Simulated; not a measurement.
# Hf: response to strain

Hf is deformed so: equal xx and yy strain of +2 %. What stress and forces result, by LAPW, PAW and all-electron datasets made for the crystal?

Computed with an electronic-structure code (DFT PBEsol, scalar-relativistic, unless a step's input says otherwise).

## (1) The system as given

It takes space group Fm-3m (No. 225, cubic). The conventional cell has a = 4.440 Å, b = 4.440 Å, c = 4.440 Å, α = 90.00°, β = 90.00°, γ = 90.00°. Hf (site symmetry m-3m) is surrounded by 12 Hf at 3.14 Å.

As a file:

```
CELL_PARAMETERS angstrom
0.00000 2.22000 2.22000
2.22000 0.00000 2.22000
2.22000 2.22000 0.00000
ATOMIC_POSITIONS crystal
Hf 0.00000 0.00000 0.00000
```

## (2) The deformed structure

Space group Fm-3m before, I4/mmm after.

## (3) Full-potential LAPW

Input file input.yaml:

```yaml
crystal:
  lattice:
    - [0.0, 2.2644, 2.22]
    - [2.2644, 0.0, 2.22]
    - [2.2644, 2.2644, 0.0]
  atoms:
    - { symbol: Hf, position: [0.0, 0.0, 0.0] }
kpoints:
  mp_grid: { grid: [16, 16, 16] }
  band_path:
    path:
      - [0.0, 0.0, 0.0]
      - [0.0, 0.5, 0.5]
      - [0.25, 0.75, 0.5]
      - [0.0, 0.5, 0.0]
      - [0.0, 0.0, 0.0]
      - [0.5, 0.5, 0.0]
      - [0.38005, 0.61995, 0.0]
      - [-0.38005, 0.38005, 0.0]
      - [0.0, 0.0, 0.0]
    npoints: 5
scf:
  occupations: { method: fermi_dirac, width: 0.03 }
hamiltonian:
  xc: pbesol
  pseudopotentials: { kind: all_electron, lapw: { basis_error: 0.00025 } }
output:
  forces: true
  stress: true
  eigenvalues: true
```

Started as:

```sh
$ dft run input.yaml --threads 1 --pin off --max-ram 3072MiB --backend cpu --events-out ev --progress --plain --runs-dir out
```

Output, shortened:

```text
LAPW: plane waves up to 7.938 Å⁻¹, error target 2.5e-4 eV per atom; small_component_spin mean_spin; Hf in spheres of 1.586 Å, 36 of its electrons in bands, Dirac shells []
[...]
Pseudopotentials: kind: all_electron
Pseudopotential: Hf, LAPW, valence charge 36, Koelling and Harmon's equation, gaussian nucleus
Functional definition: PBEsol
[...]
Crystal: 1 atoms, lattice volume = 22.766 Å³
Basis set: ecut = 240.064565477163 eV, 181 PW (Γ), exchange–correlation at level 2
Bands: 22, of which v1, the nominal top of the filled ones, is band 18 counted from 1 (17 counted from 0)
Symmetry: 16 space group operations
Space group: I4/mmm (ITA 139), of the structure as read, at distance tolerance 2.8e-5 Å
k-points: 349 of 4096
[...]
SCF iter   1: F=—  HF=-410126.957805 eV  |F-HF|=—  |Δ(HF+E_count)|=         —  Δρ=1.89e-2  dr2=5.96e-2  ethr=1.65e-4  ⟨swp⟩=2.9  Hψ=48970  notcnv=0
[...]
the basis was enlarged: its passes take 496.0 KiB over the memory plan, 1 of 1 planned eigensolver slots
[...]
SCF iter   8: F=-410126.841519 eV  HF=-410126.841519 eV  |F-HF|=1.58e-8  |Δ(HF+E_count)|=   9.52e-8  Δρ=1.02e-5  dr2=2.18e-8  ethr=3.43e-9  ⟨swp⟩=2.0  Hψ=23087  notcnv=0
[...]
NSCF: frozen V_eff on 41 k-points
SCF converged after 8 iterations
Free energy (F): -410126.841519 eV
[...]
E sigma→0 (E₀):  -410126.838756 eV
Entropy (-TS):   -0.005526 eV (-5.526 meV/atom)
Fermi energy:    19.497118 eV
[...]
--- Forces (eV/Å), atoms counted from 1 ---
  atom   1  Hf    -0.00000000     0.00000000     0.00000000
[...]
--- Stress (GPa, compression-positive) ---
       -5.484270       0.000000       0.000000
        0.000000      -5.484270       0.000000
        0.000000       0.000000      -5.020435
  P = ⅓ Tr σ = -5.3297 GPa (-53.297 kbar)
--- Band table (eV; the first three rows and the last of 349) ---
  k-point 0: bands = ["-181.4912", "-181.4895", "-181.4781", "-181.4781", "-181.4765", "-42.2368", "-10.5193", "-10.5193", "-10.5188", "7.7868", "7.8039", "7.8039", "7.8060", "7.8744", "7.8744", "7.8756", "12.3498", "20.7987", "20.7987", "21.0195", "23.4281", "23.7457"]
[...]
```

It took 33 s on 1 thread of Intel Xeon 6975P-C (Granite Rapids), shared host; peak memory 0.67 GiB.

This run gives: pressure -5.33 GPa; no gap.

## (4) Frozen-core PAW

Input file input.yaml:

```yaml
crystal:
  lattice:
    - [0.0, 2.2644, 2.22]
    - [2.2644, 0.0, 2.22]
    - [2.2644, 2.2644, 0.0]
  atoms:
    - { symbol: Hf, position: [0.0, 0.0, 0.0] }
kpoints:
  mp_grid: { grid: [16, 16, 16] }
scf:
  occupations: { method: fermi_dirac, width: 0.03 }
hamiltonian:
  xc: pbesol
  pseudopotentials: { kind: paw }
output:
  forces: true
  stress: true
  eigenvalues: true
  efg: { contact_densities: true }
```

Started as:

```sh
$ dft run input.yaml --threads 1 --pin off --max-ram 3072MiB --backend cpu --events-out ev --progress --plain --runs-dir out
```

Output, shortened:

```text
Hf: output.efg is read without spin–orbit coupling, which moves field gradients at and beside such atoms by some per cent and up to a factor of two; PAW files take it under magnetization.noncollinear and magnetization.spin_orbit
[...]
Pseudopotentials: kind: paw
Pseudopotential: Hf, paw, valence charge 26, recommended cutoff 420 eV (normal)
[... 1 set-up line as earlier in the session ...]
[...]
Crystal: 1 atoms, lattice volume = 22.766 Å³
Basis set: ecut = 420 eV, 443 PW (Γ), exchange–correlation on 48×48×48 points (8 copies of the dense FFT grid, shifted against one another)
Bands: 17, of which v1, the nominal top of the filled ones, is band 13 counted from 1 (12 counted from 0)
[... 2 set-up lines as earlier in the session ...]
k-points: 349 of 4096
[...]
SCF converged after 7 iterations
Free energy (F): -15597.934935 eV
[...]
E sigma→0 (E₀):  -15597.932171 eV
Entropy (-TS):   -0.005527 eV (-5.527 meV/atom)
Fermi energy:    19.184018 eV
[...]
--- Forces (eV/Å), atoms counted from 1 ---
  atom   1  Hf     0.00000000     0.00000000     0.00000000
[...]
--- Stress (GPa, compression-positive) ---
       -5.506012       0.000000       0.000000
        0.000000      -5.506012       0.000000
        0.000000       0.000000      -5.042369
  P = ⅓ Tr σ = -5.3515 GPa (-53.515 kbar)
--- PAW observables at the nuclei: V_zz in 10²¹ V/m², potentials from the cell's mean, atoms counted from 1 ---
  atom   1  Hf V_zz =    +1.664319   η = 0.0000   by run symmetry: allowed
            electrostatic potential = -14183.065647 V   contact ρ = 7519141.209938 e/Å³
--- Band table (eV; the first three rows and the last of 349) ---
  k-point 0: bands = ["-42.5453", "-10.8313", "-10.8313", "-10.8309", "7.4827", "7.4997", "7.4997", "7.5016", "7.5703", "7.5703", "7.5715", "12.0377", "20.4862", "20.4862", "20.7071", "23.1153", "23.4327"]
[...]
```

It took 5.7 s on 1 thread of Intel Xeon 6975P-C (Granite Rapids), shared host; peak memory 0.5 GiB.

This run gives: pressure -5.35 GPa; no gap; Vzz Hf 1.66 (η = 0.00) (10²¹ V/m²).

## (5) All-electron PAW on datasets made for the crystal

Changes to input.yaml since step 4:

```diff
@@ -13,3 +13,3 @@
   xc: pbesol
-  pseudopotentials: { kind: paw }
+  pseudopotentials: { kind: all_electron, datasets: crystal }
 output:
```

Started as:

```sh
$ dft run input.yaml --threads 1 --pin off --max-ram 3072MiB --backend cpu --events-out ev --progress --plain --runs-dir out
```

Output, shortened:

```text
[...]
band count auto-derived: 18 (N_el = 26.0; filled up to band 13; 17 by the electrons, moments and atoms)
Hf: output.efg is read without spin–orbit coupling, which moves field gradients at and beside such atoms by some per cent and up to a factor of two; PAW files take it under magnetization.noncollinear and magnetization.spin_orbit
[...]
[... 1 set-up line as earlier in the session ...]
Pseudopotential: Hf, paw, valence charge 26, recommended cutoff 400 eV (normal), Koelling and Harmon's equation, gaussian nucleus
[... 1 set-up line as earlier in the session ...]
[...]
Crystal: 1 atoms, lattice volume = 22.766 Å³
Basis set: ecut = 400 eV, 411 PW (Γ), exchange–correlation on 48×48×48 points (8 copies of the dense FFT grid, shifted against one another)
Bands: 18, of which v1, the nominal top of the filled ones, is band 13 counted from 1 (12 counted from 0)
[... 1 set-up line as earlier in the session ...]
[...]
Fermi energy:    19.497095 eV
[...]
  The terms above E_closure are by the made datasets' own strengths, without shells solved beside the bands.
--- Forces (eV/Å), atoms counted from 1 ---
  atom   1  Hf    -0.00000000    -0.00000000     0.00000000
[...]
--- Stress (GPa, compression-positive) ---
       -5.485309       0.000000       0.000000
        0.000000      -5.485309       0.000000
        0.000000       0.000000      -5.021348
  P = ⅓ Tr σ = -5.3307 GPa (-53.307 kbar)
--- PAW observables at the nuclei: V_zz in 10²¹ V/m², potentials from the cell's mean, atoms counted from 1 ---
  atom   1  Hf V_zz =    +1.661412   η = 0.0000   by run symmetry: allowed
            electrostatic potential = -14180.366102 V   contact ρ = 7515628.683117 e/Å³
--- Band table (eV; the first three rows and the last of 349) ---
  k-point 0: bands = ["-42.2368", "-10.5193", "-10.5193", "-10.5188", "7.7865", "7.8040", "7.8040", "7.8061", "7.8744", "7.8744", "7.8756", "12.3498", "20.7987", "20.7987", "21.0194", "23.4281"]
[...]
```

It took 20 s on 1 thread of Intel Xeon 6975P-C (Granite Rapids), shared host; peak memory 0.76 GiB.

This run gives: pressure -5.33 GPa; no gap; Vzz Hf 1.66 (η = 0.00) (10²¹ V/m²).

## (6) Stress and forces compared

Stress (GPa, compression positive):

```tsv
method	xx	yy	zz	yz	xz	xy
LAPW	-5.48	-5.48	-5.02	0.00	0.00	0.00
PAW	-5.51	-5.51	-5.04	0.00	0.00	0.00
crystal datasets	-5.49	-5.49	-5.02	0.00	0.00	0.00
```

| method | pressure (GPa) | Vzz Hf (10²¹ V/m²) | SCF cycles, all passes |
| --- | --- | --- | --- |
| LAPW | -5.33 | – | 8 |
| PAW | -5.35 | 1.66 | 7 |
| crystal datasets | -5.33 | 1.66 | 9 |

## (7) What came out

| quantity | value |
| --- | --- |
| pressure | LAPW -5.33, PAW -5.35, crystal datasets -5.33 GPa |
| largest shear or deviatoric stress (LAPW) | 0.31 GPa |

**Reading.** The largest part of the stress beyond the pressure is 0.31 GPa in size, in the zz component. No run of the undeformed cell stands beside it, so the pressure holds what the given cell had before the change. PAW: stress within 0.02 GPa of LAPW. Crystal datasets: stress within 0.01 GPa of LAPW. Spin-orbit coupling is left out, though the cell holds Hf; in elements this heavy it can shift bands and gaps by tenths of an eV.
